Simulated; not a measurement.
# SrNi3Ge2: a trial structure relaxed, part 2 of 2

Aim: relax SrNi3Ge2 from this start, structure listed in a database for this formula (P6_3/mmc, No. 194), and see where it ends.

DFT PBEsol, scalar-relativistic, plane waves, PAW. Earlier steps stand in the parts before.

### Step 4. The same system, input altered

input.yaml

```yaml
crystal:
  lattice:
    - [4.0038991179, 0.0, 0.0]
    - [-2.0019495589, 3.4674783503, 0.0]
    - [0.0, 0.0, 14.0356930803]
  atoms:
    - { symbol: Sr, position: [0.0, 0.0, 0.75] }
    - { symbol: Sr, position: [0.0, 0.0, 0.25] }
    - { symbol: Ni, position: [0.0, 0.0, 0.5] }
    - { symbol: Ni, position: [0.0, 0.0, 0.0] }
    - { symbol: Ni, position: [0.3333333333, 0.6666666667, 0.428000314] }
    - { symbol: Ni, position: [0.6666666667, 0.3333333333, 0.928000314] }
    - { symbol: Ni, position: [0.3333333333, 0.6666666667, 0.071999686] }
    - { symbol: Ni, position: [0.6666666667, 0.3333333333, 0.571999686] }
    - { symbol: Ge, position: [0.3333333333, 0.6666666667, 0.5959479166] }
    - { symbol: Ge, position: [0.6666666667, 0.3333333333, 0.4040520834] }
    - { symbol: Ge, position: [0.6666666667, 0.3333333333, 0.0959479166] }
    - { symbol: Ge, position: [0.3333333333, 0.6666666667, 0.9040520834] }
basis:
  ecutwfc: 420
kpoints:
  mp_grid: { grid: [12, 12, 4] }
hamiltonian:
  xc: pbesol
scf:
  occupations: { method: gaussian, width: 0.1 }
  max_iter: 60
output:
  forces: true
  eigenvalues: true
  stress: true
magnetization:
  spin_polarized: true
  initial_magnetization: 15
```

Started as:

```sh
dft run input.yaml --threads 1 --pin off --max-ram 2560MiB --backend cpu --events-out ev --progress --plain --runs-dir out
```

Output (excerpt; [...] marks lines left out):

```text
Warning: RAYON_NUM_THREADS=1 ignored (pool sized by the plan → 1); use --threads N
[...]
Pseudopotentials: kind: paw
Pseudopotential: Sr, paw, valence charge 10, recommended cutoff 420 eV (normal), Sr.paw
Pseudopotential: Ni, paw, valence charge 18, recommended cutoff 420 eV (normal), Ni.paw
Pseudopotential: Ge, paw, valence charge 14, recommended cutoff 420 eV (normal), Ge.paw
Functional definition: PBEsol
[...]
Crystal: 12 atoms, lattice volume = 194.864 Å³
Basis set: ecut = 420 eV, 3839 PW (Γ), exchange–correlation on 54×54×192 points (8 copies of the dense FFT grid, shifted against one another)
Bands: 120, of which v1, the nominal top of the filled ones, is band 92 counted from 1 (91 counted from 0)
Symmetry: 24 space group operations
Space group: P63/mmc (ITA 194), of the structure as read, at distance tolerance 5.8e-5 Å
Magnetic group: BNS 194.263 (UNI 1493), of the structure as read, at distance tolerance 5.8e-5 Å
k-points: 57 of 576
[...]
Starting moments: Σ|m| = 15 μB on 12 of 12 sites
[...]
WARN: the starting moments were not kept: the SCF closed with an absolute magnetisation of 5.2e-6 μB, where they sum to 15 μB in size (12 sites). That is at most 0.1 of that sum. Measured as dr2_m measures the in/out step, that magnetisation stands 7.0e-12 eV from none, at or under the [...]
SCF converged after 16 iterations
Magnetization: 0.0000 μB (92.0000 up, 92.0000 down)
Absolute magnetization: 0.0000 μB (∫|ρ↑−ρ↓|, with the PAW one-centre terms)
Spin contamination: 0.0000 ħ² per cell (⟨S²⟩ above its minimum at these occupations)
[...]
Free energy (F): -58834.143724 eV
[...]
E sigma→0 (E₀):  -58834.127707 eV
Entropy (-TS):   -0.032034 eV (-2.670 meV/atom)
Fermi energy:    13.164675 eV
[...]
--- Forces (eV/Å), atoms counted from 1 ---
  atom   1  Sr     0.00000000    -0.00000000     0.00000000
  atom   2  Sr    -0.00000000     0.00000000    -0.00000000
  atom   3  Ni     0.00000000     0.00000000     0.00000000
  atom   4  Ni     0.00000000    -0.00000000     0.00000000
  atom   5  Ni    -0.00000000     0.00000000     0.00011232
  atom   6  Ni     0.00000000     0.00000000     0.00011232
  atom   7  Ni    -0.00000000     0.00000000    -0.00011232
  atom   8  Ni     0.00000000     0.00000000    -0.00011232
[...]
--- Stress (GPa, compression-positive) ---
        0.006561      -0.000000       0.000000
       -0.000000       0.006561       0.000000
        0.000000       0.000000       0.001496
  P = ⅓ Tr σ = 0.0049 GPa (0.049 kbar)
--- Band table (eV; the first three rows and the last of 114) ---
[...]
```

Wall time 5.4 min (1 thread of Arm Neoverse V1, shared host); peak memory 1.8 GiB.

### Step 5. A look at that input

The program finished normally, with warnings (seeded moment not kept). Its log warns: «the starting moments were not kept: the SCF closed with an absolute magnetisation of 5.2e-6 μB, where they sum to 15 μB in size (12 sites) ...»

In the input, magnetization.spin_polarized is true; magnetization.initial_magnetization is 15. A typed moment is only a start; here the run ends at the energy of the run without it (within 1 meV an atom), so the result stands.

No remedy is needed.

| run | ending | energy change | pressure (GPa) | gap (eV) | force (eV/Å) | cycles | time |
| --- | --- | --- | --- | --- | --- | --- | --- |
| step 3 | converged | 0 | 0.0 | 0.00 | 0.00 | - | 10 min |
| altered | converged | 0.0 meV/atom | 0.0 | 0.00 | 0.00 | 16 | 5.4 min |

With the changed spin polarisation the energy stays within 0.5 meV/atom: no moment survives, so both runs end on the same non-magnetic state.

### Step 6. Results

The summary covers parts 1 to 2. Changes of volume or cell count from the first structure of part 1.

Formation energies count from the elements, computed with the same settings in runs not shown here.

| quantity | value |
| --- | --- |
| cell | a = 4.004 Å, b = 4.004 Å, c = 14.036 Å, α = 90.00°, β = 90.00°, γ = 120.00° |
| space group | P6_3/mmc (No. 194) |
| volume | 16.24 Å³/atom |
| gap on the mesh | none (metal) |
| formation energy from the elements | -0.491 eV/atom |

What this shows: The space group stayed P6_3/mmc, and from the first guess the volume went from 16.55 to 16.24 Å³/atom. With -0.49 eV/atom it lies under the elements, which doesn't yet make it stable against other compounds of them. A spin-polarised run here lost its starting moments, which speaks against magnetism, though one start doesn't rule it out.
